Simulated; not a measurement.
**Ca5Ga3: a trial structure relaxed**

Aim: relax Ca5Ga3 from this start, structure listed in a database for this formula (I4/mcm, No. 140), and see where it ends.

Computed with an electronic-structure code (DFT PBE, scalar-relativistic, plane waves, PAW, unless a step's input says otherwise).

**1. The structure to begin with**

Symmetry: I4/mcm, No. 140, tetragonal system. The conventional cell has a = 7.926 Å, b = 7.926 Å, c = 14.885 Å, α = 90.00°, β = 90.00°, γ = 90.00°. Around Ca (site symmetry 4/m) lie 6 Ga at 3.22 to 3.72 Å and 8 Ca at 3.61 Å. Ca (site symmetry m) has 5 Ga at 3.18 to 3.32 Å and 3 Ca at 3.54 to 3.61 Å as nearest neighbours. Ga (site symmetry 422) has 10 Ca at 3.32 to 3.72 Å as nearest neighbours. Ga (site symmetry m2m) has 1 Ga at 2.44 Å as nearest neighbours.

As a file:

```cif
data_structure
_symmetry_space_group_name_H-M 'I4/mcm'
_symmetry_Int_Tables_number 140
_cell_length_a 7.9263
_cell_length_b 7.9263
_cell_length_c 14.8847
_cell_angle_alpha 90.000
_cell_angle_beta 90.000
_cell_angle_gamma 90.000
_cell_volume 935.15
loop_
_atom_site_label
_atom_site_type_symbol
_atom_site_symmetry_multiplicity
_atom_site_Wyckoff_symbol
_atom_site_fract_x
_atom_site_fract_y
_atom_site_fract_z
_atom_site_occupancy
Ca1 Ca 4 c 0.50000 0.50000 0.00000 1
Ca2 Ca 16 l 0.67887 0.17887 0.35631 1
Ga1 Ga 4 a 0.00000 0.00000 0.25000 1
Ga2 Ga 8 h 0.89102 0.39102 0.50000 1
```

**2. Quick check of gap, pressure and forces**

File input.yaml:

```yaml
crystal:
  lattice:
    - [-3.9631605976, 3.9631605976, 7.4423322475]
    - [3.9631605976, -3.9631605976, 7.4423322475]
    - [3.9631605976, 3.9631605976, -7.4423322475]
  atoms:
    - { symbol: Ca, position: [0.5, 0.5, 0.0] }
    - { symbol: Ca, position: [0.0, 0.0, 0.0] }
    - { symbol: Ca, position: [0.53518293, 0.03518293, 0.85774819] }
    - { symbol: Ca, position: [0.17743474, 0.67743474, 0.14225181] }
    - { symbol: Ca, position: [0.03518293, 0.17743474, 0.5] }
    - { symbol: Ca, position: [0.67743474, 0.53518293, 0.5] }
    - { symbol: Ca, position: [0.46481707, 0.96481707, 0.14225181] }
    - { symbol: Ca, position: [0.82256526, 0.32256526, 0.85774819] }
    - { symbol: Ca, position: [0.96481707, 0.82256526, 0.5] }
    - { symbol: Ca, position: [0.32256526, 0.46481707, 0.5] }
    - { symbol: Ga, position: [0.25, 0.25, 0.0] }
    - { symbol: Ga, position: [0.75, 0.75, 0.0] }
    - { symbol: Ga, position: [0.89101878, 0.39101878, 0.28203757] }
    - { symbol: Ga, position: [0.10898122, 0.60898122, 0.71796243] }
    - { symbol: Ga, position: [0.39101878, 0.10898122, 0.5] }
    - { symbol: Ga, position: [0.60898122, 0.89101878, 0.5] }
basis:
  ecutwfc: 420
kpoints:
  mp_grid: { grid: [4, 4, 4] }
hamiltonian:
  xc: pbe
scf:
  occupations: { method: gaussian, width: 0.1 }
  lower_state_search: "off"
output:
  forces: true
  stress: true
  eigenvalues: true
```

Launch:

```
$ dft run input.yaml --threads 4 --pin off --max-ram 10240MiB --backend cpu --events-out ev --progress --plain --runs-dir out
```

What it wrote, shortened:

```text
[...]
SCF converged after 9 iterations
Free energy (F): -40872.817993 eV
[...]
E sigma→0 (E₀):  -40872.789445 eV
Entropy (-TS):   -0.057096 eV (-3.568 meV/atom)
Fermi energy:    6.677835 eV
[...]
--- Forces (eV/Å), atoms counted from 1 ---
  atom   1  Ca     0.00000000     0.00000000     0.00000000
  atom   2  Ca     0.00000000    -0.00000000    -0.00000000
  atom   3  Ca    -0.01586117    -0.01586117    -0.03647091
  atom   4  Ca     0.01586117     0.01586117    -0.03647091
  atom   5  Ca     0.01586117    -0.01586117    -0.03647091
  atom   6  Ca    -0.01586117     0.01586117    -0.03647091
  atom   7  Ca     0.01586117     0.01586117     0.03647091
  atom   8  Ca    -0.01586117    -0.01586117     0.03647091
[...]
--- Stress (GPa, compression-positive) ---
        0.419206       0.000000       0.000000
        0.000000       0.419206      -0.000000
        0.000000       0.000000       0.321085
  P = ⅓ Tr σ = 0.3865 GPa (3.865 kbar)
--- Band table (eV; the first three rows and the last of 13) ---
[...]
```

Wall time 11 s (4 threads of AMD EPYC 7R43 (Zen 3), shared host); peak memory 1.7 GiB.

From the probe: pressure 0.4 GPa, largest force 0.28 eV/Å, gap on this mesh none (metal). The gap decides the next run's mesh: 8×8×8 points.

**3. The relaxation**

input.yaml: that of step 2 with these lines changed.

```diff
@@ -25,3 +25,3 @@
 kpoints:
-  mp_grid: { grid: [4, 4, 4] }
+  mp_grid: { grid: [8, 8, 8] }
 hamiltonian:
@@ -30,3 +30,2 @@
   occupations: { method: gaussian, width: 0.1 }
-  lower_state_search: "off"
 output:
@@ -35 +34,6 @@
   eigenvalues: true
+relax:
+  adjacent_minimum: "off"
+  f_tol: 0.01
+  max_steps: 80
+  cell: { stress_tol: 0.05 }
```

Launch:

```
$ dft run input.yaml --threads 4 --pin off --max-ram 10240MiB --backend cpu --events-out ev --progress --plain --runs-dir out
```

What it wrote:

```text
Warning: RAYON_NUM_THREADS=4 ignored (pool sized by the plan → 4); use --threads N
Engine: dft, x86_64-unknown-linux-gnu
Pseudopotentials: kind: paw
Pseudopotential: Ca, paw, valence charge 10, recommended cutoff 420 eV (normal), Ca.paw
Pseudopotential: Ga, paw, valence charge 13, recommended cutoff 420 eV (normal), Ga.paw
Functional definition: PBE
  parameter kappa = 0.804
  parameter beta = 0.06672455060314922
  exchange = pbe_x(kappa = kappa, mu = beta*pi^2/3)
  correlation = pbe_c(beta = beta)
Crystal: 16 atoms, lattice volume = 467.576 Å³
Basis set: ecut = 420 eV, 9173 PW (Γ), exchange–correlation on 128×128×128 points (8 copies of the dense FFT grid, shifted against one another)
Bands: 107, of which v1, the nominal top of the filled ones, is band 89 counted from 1 (88 counted from 0)
Symmetry: 16 space group operations
Space group: I4/mcm (ITA 140), of the structure as read, at distance tolerance 7.8e-5 Å
k-points: 59 of 512
Non-local potential: Ca, projectors of the file, l = 0: 3, l = 1: 2, l = 2: 2
Non-local potential: Ga, projectors of the file, l = 0: 2, l = 1: 2, l = 2: 3, l = 3: 1
PAW form: soft (Blöchl's): semilocal exchange-correlation on the pseudo side does not see the compensation charge
PAW one-centre angular grid: Ca, 110 points (default); XC on 64 Gauss nodes
PAW one-centre angular grid: Ga, 590 points (default); XC on 64 Gauss nodes
Initial density: superposition of atomic densities (neutral atoms: chi_scale 0, normalization atom), corrected by the library's trained network
Initial wavefunctions: pseudopotential atomic-orbital guess
Functional: x = pbe(κ = 0.804, μ = 0.2195149727645171), c = pbe(β = 0.06672455060314922)
SCF iter   1: F=—  HF=-40872.834031 eV  |F-HF|=—  |Δ(HF+E_count)|=         —  Δρ=1.94e-3  dr2=7.69e-2  ethr=1.77e-3  ⟨swp⟩=10.1  Hψ=28184  notcnv=0
preconditioner: auto → Kerker (q_TF=auto, 2.323 Å⁻¹)  [metal: Δε(μ)=0.020 eV  Ē_g=11.081 eV  σ=0.100 eV  W_gap=0.11  n_scr=104 (ndim 8)  ℏωp=17.0 eV  f_vac=0.000  D(μ)=9.27/eV (n_scr^D=60)]
SCF iter   2: F=—  HF=-40872.834443 eV  |F-HF|=—  |Δ(HF+E_count)|=   4.12e-4  Δρ=1.25e-3  dr2=3.54e-2  ethr=4.32e-5  ⟨swp⟩=2.0  Hψ=7747  notcnv=0
SCF iter   3: F=—  HF=-40872.829759 eV  |F-HF|=—  |Δ(HF+E_count)|=   4.68e-3  Δρ=6.20e-4  dr2=2.78e-3  ethr=1.99e-5  ⟨swp⟩=2.0  Hψ=8709  notcnv=0
SCF iter   4: F=—  HF=-40872.828392 eV  |F-HF|=—  |Δ(HF+E_count)|=   1.37e-3  Δρ=1.90e-4  dr2=3.10e-4  ethr=1.56e-6  ⟨swp⟩=2.0  Hψ=8727  notcnv=0
SCF iter   5: F=—  HF=-40872.828347 eV  |F-HF|=—  |Δ(HF+E_count)|=   4.49e-5  Δρ=8.37e-5  dr2=7.55e-5  ethr=1.74e-7  ⟨swp⟩=2.0  Hψ=8465  notcnv=0
SCF iter   6: F=—  HF=-40872.828031 eV  |F-HF|=—  |Δ(HF+E_count)|=   3.16e-4  Δρ=1.84e-5  dr2=3.18e-6  ethr=4.24e-8  ⟨swp⟩=2.0  Hψ=7369  notcnv=0  defer=1
SCF iter   7: F=—  HF=-40872.828031 eV  |F-HF|=—  |Δ(HF+E_count)|=   2.05e-7  Δρ=1.23e-5  dr2=6.74e-7  ethr=1.79e-9  ⟨swp⟩=2.0  Hψ=8733  notcnv=0  defer=1
SCF iter   8: F=—  HF=-40872.828031 eV  |F-HF|=—  |Δ(HF+E_count)|=   3.65e-7  Δρ=4.38e-6  dr2=1.29e-7  ethr=3.79e-10  ⟨swp⟩=2.0  Hψ=8699  notcnv=0  defer=1
SCF iter   9: F=-40872.828031 eV  HF=-40872.828031 eV  |F-HF|=4.13e-9  |Δ(HF+E_count)|=   1.83e-8  Δρ=1.38e-6  dr2=1.95e-8  ethr=5.62e-11  ⟨swp⟩=11.1  Hψ=25484  notcnv=0
SCF 1 converged in 9 iterations: F = -40872.828031 eV  dr2 = 1.95e-8
relax step   1: F+E_penalty+E_count = -40872.82803092 eV  Δ(F+E_penalty+E_count) = +0.000e0 eV  max|allowed force component| = 1.871e-1 eV/Å  Δτ_max = 0.0000 Å  P = +0.390 GPa  Ω = 467.576 Å³  (9 SCF iters, dr2 threshold 1.00e-7 eV, accepted)
[... 13 lines left out ...]
relax step   2: F+E_penalty+E_count = -40872.84513250 eV  Δ(F+E_penalty+E_count) = -1.710e-2 eV  max|allowed force component| = 8.302e-2 eV/Å  Δτ_max = 0.0154 Å  P = +0.100 GPa  Ω = 470.583 Å³  energy of the carried Pulay correction = -2.723e-4 eV  (6 SCF iters, dr2 threshold 1.60e-6 eV, accepted)
[... 10 lines left out ...]
relax step   3: F+E_penalty+E_count = -40872.84836785 eV  Δ(F+E_penalty+E_count) = -3.235e-3 eV  max|allowed force component| = 8.471e-3 eV/Å  Δτ_max = 0.0118 Å  P = +0.011 GPa  Ω = 471.466 Å³  energy of the carried Pulay correction = -3.520e-4 eV  (6 SCF iters, dr2 threshold 4.31e-7 eV, accepted)
[... 11 lines left out ...]
relax step   4: F+E_penalty+E_count = -40872.84871806 eV  Δ(F+E_penalty+E_count) = -3.502e-4 eV  max|allowed force component| = 8.445e-3 eV/Å  Δτ_max = 0.0000 Å  P = +0.011 GPa  Ω = 471.466 Å³  stress off target by 2.27e-2 GPa  SCF on the basis re-selected at this cell (its energy is not comparable with the rows above)  (7 SCF iters)
basis re-selected at this cell: Δ(F+E_penalty+E_count) = -3.502e-4 eV, ΔP = -0.000 GPa vs the last step (what re-selecting the basis moved, of the pressure what is left beyond the Pulay correction that the steps carried, after the strain that the cell walked since its last selection, with what the two solves' SCF thresholds leave and, on support functions, any second-order correction that the steps lacked; it is no measure of the basis error at this ecutwfc). This SCF's stress stands 2.27e-2 GPa from its target on what of the cell is left free (relax.cell.stress_tol is 5.00e-2 GPa) and its largest allowed force component is 8.44e-3 eV/Å (relax.f_tol is 1.00e-2 eV/Å): within both
SCF converged after 7 iterations
Free energy (F): -40872.848718 eV
Harris-Foulkes:  -40872.848718 eV  (|F-HF|=6.55e-11)
Internal energy: -40872.796932 eV  (E = F + TS)
E sigma→0 (E₀):  -40872.822825 eV
Entropy (-TS):   -0.051786 eV (-3.237 meV/atom)
Fermi energy:    6.599802 eV
--- Per-component energies (eV) ---
  E_band       = -1934.754923
  E_kinetic    = 3462.014003
  E_local      = -21109.622131  (includes V_loc(G=0)·N_el)
  E_nonlocal   = 3165.498498
  E_hartree    = 8839.981706
  E_xc         = -1783.620534
  E_vxc        = -2054.464181  (∫ρ·V_xc dr)
  E_paw        = -20495.748879  (= ΣΔE_a)
  E_vpaw       = -3078.144158  (= ΣTr[D̂ρ^β])
  E_aug_tail   = -0.000766  (compensation charges beyond the density's cutoff)
  E_ewald      = -12951.298829
  E_smearing   = -0.051786  (= −TS)
  E_closure    = 0.000000  (closes the sum)
  Σ components = -40872.848718   (vs F -40872.848718, Δ=0.00e0)
--- Forces (eV/Å), atoms counted from 1 ---
  atom   1  Ca     0.00000000    -0.00000000    -0.00000000
  atom   2  Ca     0.00000000     0.00000000     0.00000000
  atom   3  Ca     0.00093978     0.00093978    -0.00387383
  atom   4  Ca    -0.00093978    -0.00093978    -0.00387383
  atom   5  Ca    -0.00093978     0.00093978    -0.00387383
  atom   6  Ca     0.00093978    -0.00093978    -0.00387383
  atom   7  Ca    -0.00093978    -0.00093978     0.00387383
  atom   8  Ca     0.00093978     0.00093978     0.00387383
  atom   9  Ca     0.00093978    -0.00093978     0.00387383
  atom  10  Ca    -0.00093978     0.00093978     0.00387383
  atom  11  Ga    -0.00000000    -0.00000000     0.00000000
  atom  12  Ga    -0.00000000    -0.00000000     0.00000000
  atom  13  Ga    -0.00844462    -0.00844462     0.00000000
  atom  14  Ga     0.00844462     0.00844462     0.00000000
  atom  15  Ga     0.00844462    -0.00844462     0.00000000
  atom  16  Ga    -0.00844462     0.00844462     0.00000000
  max |Σ_I F_I| component: 1.04e-17 eV/Å
--- Stress (GPa, compression-positive) ---
        0.022718       0.000000       0.000000
        0.000000       0.022718       0.000000
        0.000000       0.000000      -0.013113
  P = ⅓ Tr σ = 0.0108 GPa (0.108 kbar)
--- Band table (eV; the first three rows and the last of 59) ---
  k-point 0: bands = ["-34.7596", "-34.7459", "-34.7459", "-34.7455", "-34.7417", "-34.7415", "-34.7389", "-34.7389", "-34.7387", "-34.7335", "-15.8605", "-15.8389", "-15.8389", "-15.8266", "-15.8242", "-15.8124", "-15.8117", "-15.8093", "-15.8093", "-15.7947", "-15.7947", "-15.7845", "-15.7646", "-15.7590", "-15.7590", "-15.7555", "-15.7359", "-15.7264", "-15.7264", "-15.7244", "-15.7232", "-15.7217", "-15.7217", "-15.7080", "-15.7023", "-15.6921", "-15.6878", "-15.6878", "-15.6800", "-15.6800", "-7.6998", "-7.6969", "-7.5879", "-7.5868", "-7.5855", "-7.5855", "-7.5442", "-7.5442", "-7.5405", "-7.5378", "-7.5188", "-7.5185", "-7.5106", "-7.5106", "-7.4572", "-7.4572", "-7.4564", "-7.4562", "-7.4562", "-7.4557", "-7.4532", "-7.4527", "-7.4485", "-7.4478", "-7.4135", "-7.4130", "-7.4115", "-7.4115", "-7.3305", "-7.3305", "-0.6681", "0.0197", "1.1170", "1.4080", "2.1631", "2.1631", "4.1485", "4.6901", "4.8142", "4.8142", "5.1426", "5.2980", "5.2980", "5.3038", "5.3976", "6.2442", "6.3954", "6.3954", "6.6774", "6.8697", "7.0089", "7.0670", "7.0845", "7.0845", "7.9556", "7.9556", "7.9830", "8.1705", "8.1705", "8.2047", "8.3114", "8.5069", "8.5623", "9.0298", "9.0882", "9.1516", "9.1516"]
[... 3 lines left out ...]
--- Relaxed structure (3 steps of the walk, 3 accepted, 1 SCFs on fresh bases) ---
  F+E_penalty+E_count = -40872.84871806 eV   max|allowed force component| = 8.445e-3 eV/Å   (the final SCF, on the basis selected at the relaxed cell)
  cell:  # Å, volume = 471.4655 Å³
    - [-3.973025533619136, 3.973025533619136, 7.467018609005555]
    - [3.973025533619136, -3.973025533619136, 7.467018609005555]
    - [3.973025533619136, 3.973025533619136, -7.467018609005555]
  atoms:
    - { symbol: Ca, position: [0.49999999999999994, 0.49999999999999994, -1.367850413558894e-20] }
    - { symbol: Ca, position: [4.8753821633991914e-20, -1.963869904395326e-20, -1.3678504135589047e-20] }
    - { symbol: Ca, position: [0.5329848118755569, 0.032984811875557046, 0.854175907546645] }
    - { symbol: Ca, position: [0.17880890432891205, 0.6788089043289122, 0.14582409245335504] }
    - { symbol: Ca, position: [0.0329848118755571, 0.17880890432891214, 0.5] }
    - { symbol: Ca, position: [0.678808904328912, 0.5329848118755569, 0.5] }
    - { symbol: Ca, position: [0.46701518812444287, 0.9670151881244429, 0.14582409245335498] }
    - { symbol: Ca, position: [0.8211910956710877, 0.3211910956710879, 0.854175907546645] }
    - { symbol: Ca, position: [0.9670151881244429, 0.8211910956710877, 0.5] }
    - { symbol: Ca, position: [0.32119109567108795, 0.46701518812444287, 0.5] }
    - { symbol: Ga, position: [0.24999999999999997, 0.24999999999999997, -1.367850413558897e-20] }
    - { symbol: Ga, position: [0.7499999999999999, 0.7499999999999999, -1.3678504135589017e-20] }
    - { symbol: Ga, position: [0.8886842702702871, 0.38868427027028696, 0.2773685405405741] }
    - { symbol: Ga, position: [0.11131572972971297, 0.611315729729713, 0.722631459459426] }
    - { symbol: Ga, position: [0.38868427027028707, 0.11131572972971297, 0.5] }
    - { symbol: Ga, position: [0.6113157297297128, 0.888684270270287, 0.5] }
```

Run time: 3.2 min. Hardware: 4 threads of AMD EPYC 7R43 (Zen 3), shared host; peak memory 2.8 GiB.

Relaxation path:

| step | energy from step 1 (eV/cell) | largest force component (eV/Å) | pressure (GPa) | volume (Å³) |
| --- | --- | --- | --- | --- |
| 1 | 0.0000 | 0.1871 | 0.39 | 467.58 |
| 2 | -0.0171 | 0.0830 | 0.10 | 470.58 |
| 3 | -0.0203 | 0.0085 | 0.01 | 471.47 |
| 4 | -0.0207 | 0.0084 | 0.01 | 471.47 |

Step 1 is the start. Step 4 repeats the geometry before it on a plane-wave basis chosen anew for that cell, so its energy need not be comparable with the rows above.

Lengths and angles in the start's conventional setting:

|  | before | after | change |
| --- | --- | --- | --- |
| a (Å) | 7.926 | 7.946 | +0.2 % |
| b (Å) | 7.926 | 7.946 | +0.2 % |
| c (Å) | 14.885 | 14.934 | +0.3 % |
| volume (Å³/atom) | 29.22 | 29.47 | +0.8 % |
| shortest distance (Å) | 2.443 | 2.502 | +2.4 % |
| space group (0.01 Å) | I4/mcm | I4/mcm | same |

Forces and stress were held to the start's 16 operations: a distortion of lower symmetry was not tested.

**4. Results**

Formation energies count from the elements, computed with the same settings in runs not shown here.

| quantity | value |
| --- | --- |
| cell (conventional) | a = 7.946 Å, b = 7.946 Å, c = 14.934 Å, α = 90.00°, β = 90.00°, γ = 90.00° |
| space group | I4/mcm (No. 140) |
| volume | 29.47 Å³/atom |
| gap on the mesh | none (metal) |
| formation energy from the elements | -0.381 eV/atom |

What this shows: The space group stayed I4/mcm, and from the first guess the volume went from 29.22 to 29.47 Å³/atom. With -0.38 eV/atom it lies under the elements, which doesn't yet make it stable against other compounds of them.
